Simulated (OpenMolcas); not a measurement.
# Pt⁴⁺ among point charges: CASSCF and CASPT2 levels and susceptibility

How does a field of 5 point charges split the states of Pt⁴⁺, and what χT follows?

Program: OpenMolcas 26.06. Level of theory: state-averaged CASSCF and CASPT2, spin-orbit coupling by RASSI with atomic mean-field integrals. These are calculated values, not measurements, unless marked.

## Step 1: Starting point

- Species: Pt⁴⁺ (platinum, Z = 78, 74 electrons)
- Basis: ANO-RCC-VDZP [7s6p4d2f], 59 functions
- Scalar Hamiltonian: DKH2, point nucleus
- Inactive shells: 1s 2s 2p 3s 3p 3d 4s 4p 4d 4f 5s 5p
- Active space: 6 electrons in 5 orbitals (5d)
- Some configurations of this space: 5d6
- Orbitals: optimised for each spin and parity, averaged over all roots

Outer shells as boxes (Hund's rule):

5d6
```
5d [↑↓][↑ ][↑ ][↑ ][↑ ]
```

The ion sits among 5 point charges of -1 e arranged as a square pyramid (C4v), 2.18 Å from the ion, with the axial distance 1.853 Å.

The work runs as a chain of OpenMolcas steps in one folder; each step below is one input file. Labels, J, g values, rates, χT and fits are worked out afterwards by a script from the matrices that RASSI stores.

## Step 2: Basis and integrals

a.inp

```
&GATEWAY
Coord
1

Pt 0.0 0.0 0.0
Basis=ANO-RCC-VDZP
Group=NoSym
NoMove
AngMom=0.0 0.0 0.0
AMFI
XField
5 Angstrom 0
2.180000 0.000000 0.000000 -1.000000
0.000000 2.180000 0.000000 -1.000000
-2.180000 0.000000 0.000000 -1.000000
0.000000 -2.180000 0.000000 -1.000000
0.000000 0.000000 1.853000 -1.000000
&SEWARD
```

On the command line:

```
> OMP_NUM_THREADS=1 MOLCAS_MEM=1689 MOLCAS_PROJECT=a pymolcas a.inp > a.log
```

The log of the run:

```text
Basis set label: PT.ANO-RCC...7S6P4D2F.

      Electronic valence basis set:
      ------------------
      Associated Effective Charge  78.000000 au
      Associated Actual Charge     78.000000 au
      Nuclear Model: Point charge

      Shell  nPrim  nBasis  Cartesian Spherical Contaminant
         s      24       7        X
         p      21       6        X
         d      15       4                 X
         f      11       2                 X
                  Relativistic Douglas-Kroll-Hess integrals:
                    - DKH order of Hamiltonian: 2
                    - DKH order of Properties : 0
                  Atomic mean-field integrals
```

## Step 3: CASSCF: quintets, 5 roots

a.inp

```
&RASSCF
FileOrb=start.orb
Symmetry=1
Spin=5
nActEl=6 0 0
Inactive=34
Ras2=5
CIRoot=5 5 1
SDav=5
CIMx=300
Iter=120 100
PrWF=0.3
OrbListing=Nothing
MaxOrb=0
>>> COPY $Project.JobIph JOB001
```

start.orb holds the contracted functions of the basis, ordered by shell, or the orbitals of the step before.

The log of the run, cut to the lines that bear on the results:

```text
[...]
      Number of active orbitals                  5
[...]
      Spin quantum number                      2.0
[...]
      Active orbitals                            5
[...]
      Number of CSFs                             5
      Number of root(s) required                 5
[...]
      Convergence after  8 iterations
[...]
      Natural orbitals and occupation numbers for root  1
      sym 1:   1.000000   1.000000   2.000000   1.000000   1.000000
      Natural orbitals and occupation numbers for root  2
      sym 1:   1.000000   2.000000   1.000000   1.000000   1.000000
      Natural orbitals and occupation numbers for root  3
      sym 1:   2.000000   1.000000   1.000000   1.000000   1.000000
::    RASSCF root number  1 Total energy: -18397.40641538
::    RASSCF root number  2 Total energy: -18397.40641538
::    RASSCF root number  3 Total energy: -18397.40015031
::    RASSCF root number  4 Total energy: -18397.39617659
::    RASSCF root number  5 Total energy: -18397.38522767
```

## Step 4: Reference wave functions, triplets, 45 roots

a.inp

```
&RASSCF
FileOrb=start.orb
Symmetry=1
Spin=3
nActEl=6 0 0
Inactive=34
Ras2=5
CIRoot=45 45 1
SDav=45
CIMx=300
Iter=120 100
PrWF=0.3
OrbListing=Nothing
MaxOrb=0
>>> COPY $Project.JobIph JOB002
```

On the command line:

```
> OMP_NUM_THREADS=1 MOLCAS_MEM=1689 MOLCAS_PROJECT=a pymolcas a.inp > a.log
```

The log of the run, cut to the lines that bear on the results:

```text
[...]
      Number of active orbitals                  5
[...]
      Spin quantum number                      1.0
[...]
      Active orbitals                            5
[...]
      Number of CSFs                            45
      Number of root(s) required                45
[...]
      Convergence after  7 iterations
[...]
      Natural orbitals and occupation numbers for root  1
      sym 1:   0.327097   1.783619   1.180523   1.733641   0.975121
      Natural orbitals and occupation numbers for root  2
      sym 1:   0.975121   1.180523   1.783619   1.733641   0.327097
      Natural orbitals and occupation numbers for root  3
      sym 1:   1.031006   1.822388   1.822388   1.086522   0.237696
::    RASSCF root number  1 Total energy: -18397.32497164
::    RASSCF root number  2 Total energy: -18397.32497164
::    RASSCF root number  3 Total energy: -18397.32192910
[...]
::    RASSCF root number 27 Total energy: -18397.28319193
::    RASSCF root number 28 Total energy: -18397.28045737
::    RASSCF root number 29 Total energy: -18397.28024943
::    RASSCF root number 30 Total energy: -18397.28024943
```

## Step 5: CASSCF: singlets, 50 roots

a.inp

```
&RASSCF
FileOrb=start.orb
Symmetry=1
Spin=1
nActEl=6 0 0
Inactive=34
Ras2=5
CIRoot=50 50 1
SDav=50
CIMx=300
Iter=120 100
PrWF=0.3
OrbListing=Nothing
MaxOrb=0
>>> COPY $Project.JobIph JOB003
```

The log of the run, cut to the lines that bear on the results:

```text
[...]
      Number of active orbitals                  5
[...]
      Spin quantum number                      0.0
[...]
      Active orbitals                            5
[...]
      Number of CSFs                            50
      Number of root(s) required                50
[...]
      Convergence after  7 iterations
[...]
      Natural orbitals and occupation numbers for root  1
      sym 1:   0.158632   1.892773   1.869032   0.186792   1.892773
      Natural orbitals and occupation numbers for root  2
      sym 1:   0.289697   1.151499   1.866352   0.881801   1.810651
      Natural orbitals and occupation numbers for root  3
      sym 1:   1.810651   0.289697   0.881801   1.866352   1.151499
::    RASSCF root number  1 Total energy: -18397.29030027
::    RASSCF root number  2 Total energy: -18397.28272792
::    RASSCF root number  3 Total energy: -18397.28272792
[...]
::    RASSCF root number 27 Total energy: -18397.22565092
::    RASSCF root number 28 Total energy: -18397.21897939
::    RASSCF root number 29 Total energy: -18397.20772255
::    RASSCF root number 30 Total energy: -18397.20772255
```

## Step 6: RASSI: spin-orbit coupling between the states

a.inp

```
&RASSI
NrOfJobIphs=3 5 45 50
1 2 3 4 5
1 2 3 4 5 6 7 8 9 10 11 12 13 14 15 16 17 18 19 20 21 22 23 24 25 26 27
28 29 30 31 32 33 34 35 36 37 38 39 40 41 42 43 44 45
1 2 3 4 5 6 7 8 9 10 11 12 13 14 15 16 17 18 19 20 21 22 23 24 25 26 27
28 29 30 31 32 33 34 35 36 37 38 39 40 41 42 43 44 45 46 47 48 49 50
IphNames
JOB001
JOB002
JOB003
EJob
SpinOrbit
DIPRint=1.0
SOCoupling=1000.0
Subsets=2
Property=9
'ANGMOM' 1 'ANGMOM' 2 'ANGMOM' 3 'MLTPL  1' 1 'MLTPL  1' 2 'MLTPL  1' 3
'AMFI' 1 'AMFI' 2 'AMFI' 3
SOProperty=3
'ANGMOM' 1 'ANGMOM' 2 'ANGMOM' 3
```

On the command line:

```
> OMP_NUM_THREADS=1 MOLCAS_MEM=1689 MOLCAS_PROJECT=a pymolcas a.inp > a.log
```

The log of the run, cut to the lines that bear on the results:

```text
SPIN-FREE ENERGIES:
  (Shifted by EMIN (a.u.) =     -18397.4064153755)
 SF State       Relative EMIN(au)   Rel lowest level(eV)    D:o, cm**(-1)      L_eff
     1             0.0000000000        0.0000000000              0.0000         2.0
     2             0.0000000000        0.0000000000              0.0000         2.0
     3             0.0062650704        0.1704812502           1375.0240         2.0
     4             0.0102387864        0.2786115713           2247.1539         2.0
     5             0.0211877100        0.5765469595           4650.1648         2.0
     6             0.0814437331        2.2161968798          17874.8333         4.5
     7             0.0814437331        2.2161968798          17874.8333         4.5
     8             0.0844862780        2.2989887440          18542.5947         4.4
     9             0.0873169822        2.3760161283          19163.8625         4.6
    10             0.0888183617        2.4168707468          19493.3772         4.8
[...]
Eigenvalues of complex Hamiltonian:
   -----------------------------------
  (Shifted by EMIN (a.u.) =     -18397.4064153755)
 SO State       Relative EMIN(au)   Rel lowest level(eV)    D:o, cm**(-1)     J-value
     1            -0.0457231230        0.0000000000              0.0000         4.0
     2            -0.0455491333        0.0047345024             38.1863         3.9
     3            -0.0455491333        0.0047345024             38.1863         3.9
     4            -0.0453614640        0.0098412449             79.3750         3.5
     5            -0.0452677317        0.0123918292             99.9468         3.5
     6            -0.0433838753        0.0636541747            513.4055         2.8
     7            -0.0433838753        0.0636541747            513.4055         2.8
     8            -0.0385160465        0.1961145433           1581.7705         1.6
     9            -0.0381947289        0.2048580419           1652.2915         1.6
    10            -0.0139465125        0.8646856235           6974.1599         2.1
    11            -0.0139465125        0.8646856235           6974.1599         2.1
[...]
```

These steps: 28 s of run time, 1 thread of Arm Neoverse V1, shared host.

Spin-free states:

```csv
state,degeneracy,E (cm-1),free-ion L (%)
quintet,2,0,D (100)
quintet,1,1375,D (100)
quintet,1,2247,D (100)
quintet,1,4650,D (100)
triplet,2,17875,H (76)
triplet,1,18543,H (73)
triplet,1,19164,H (75)
triplet,2,19493,H (89)
triplet,1,20101,H (71)
triplet,2,20335,H (64)
triplet,1,21285,H (81)
triplet,1,21407,H (98)
triplet,2,22444,P (56)
triplet,1,22628,G (42)
triplet,1,23092,P (67)
triplet,2,23612,G (34)
triplet,2,24107,F (52)
triplet,1,24154,F (82)
triplet,2,24752,F (48)
triplet,1,25141,F (57)
triplet,1,25174,F (47)
singlet,1,25484,I (57)
triplet,1,25564,G (99)
triplet,1,26470,G (66)
```

With spin-orbit coupling:

```tsv
E (cm-1)	Degeneracy	2S+1	g
0.0	1	5	
38.2	2	5	0.00 0.00 2.73
79.4	1	5	
99.9	1	5	
513.4	2	5	0.00 0.00 8.84
1582	1	5	
1652	1	5	
6974	2	5	0.00 0.00 4.08
7175	1	5	
7782	1	5	
8155	1	5	
8318	2	5	0.00 0.00 4.66
8808	1	5	
9216	1	5	
10122	2	5	0.00 0.00 0.99
10957	1	5	
12712	2	5	0.00 0.00 1.90
13383	1	5	
13993	1	5	
17529	1	3	
18205	2	3	0.00 0.00 0.97
18573	1	3	
19276	1	3	
19523	1	3
```

The table of states holds 24 of 76 computed; the rest, higher up, is left out. Principal g values are given for doublets only; a zero marks a field direction without first-order Zeeman splitting.

Powder χT (cm³ K/mol): 0.37 at 2 K, 0.92 at 5 K, 1.83 at 10 K, 3.22 at 20 K, 4.47 at 50 K, 4.72 at 100 K, 4.79 at 150 K, 4.85 at 200 K, 4.89 at 250 K, 4.93 at 300 K.

Orbitals of the lowest block (energies include the constant potential of the surroundings):

```csv
shell,space,energy (hartree),mean occupation,⟨r²⟩ (bohr²)
1s,inactive,-2890.8256,2.000,0.000375
2s,inactive,-514.2334,2.000,0.00612
2p,inactive,-447.9990,6.000,0.00512
3s,inactive,-123.7353,2.000,0.0398
3p,inactive,-103.9871,6.000,0.0407
3d,inactive,-81.4797,10.000,0.0340
4s,inactive,-28.3862,2.000,0.195
4p,inactive,-21.7588,6.000,0.220
4d,inactive,-13.3314,10.000,0.253
4f,inactive,-3.9725,14.000,0.317
5s,inactive,-5.0031,2.000,1.04
5p,inactive,-3.1281,6.000,1.34
5d,RAS2,,6.000,2.38
```

(Continued in part 2 of 2.)
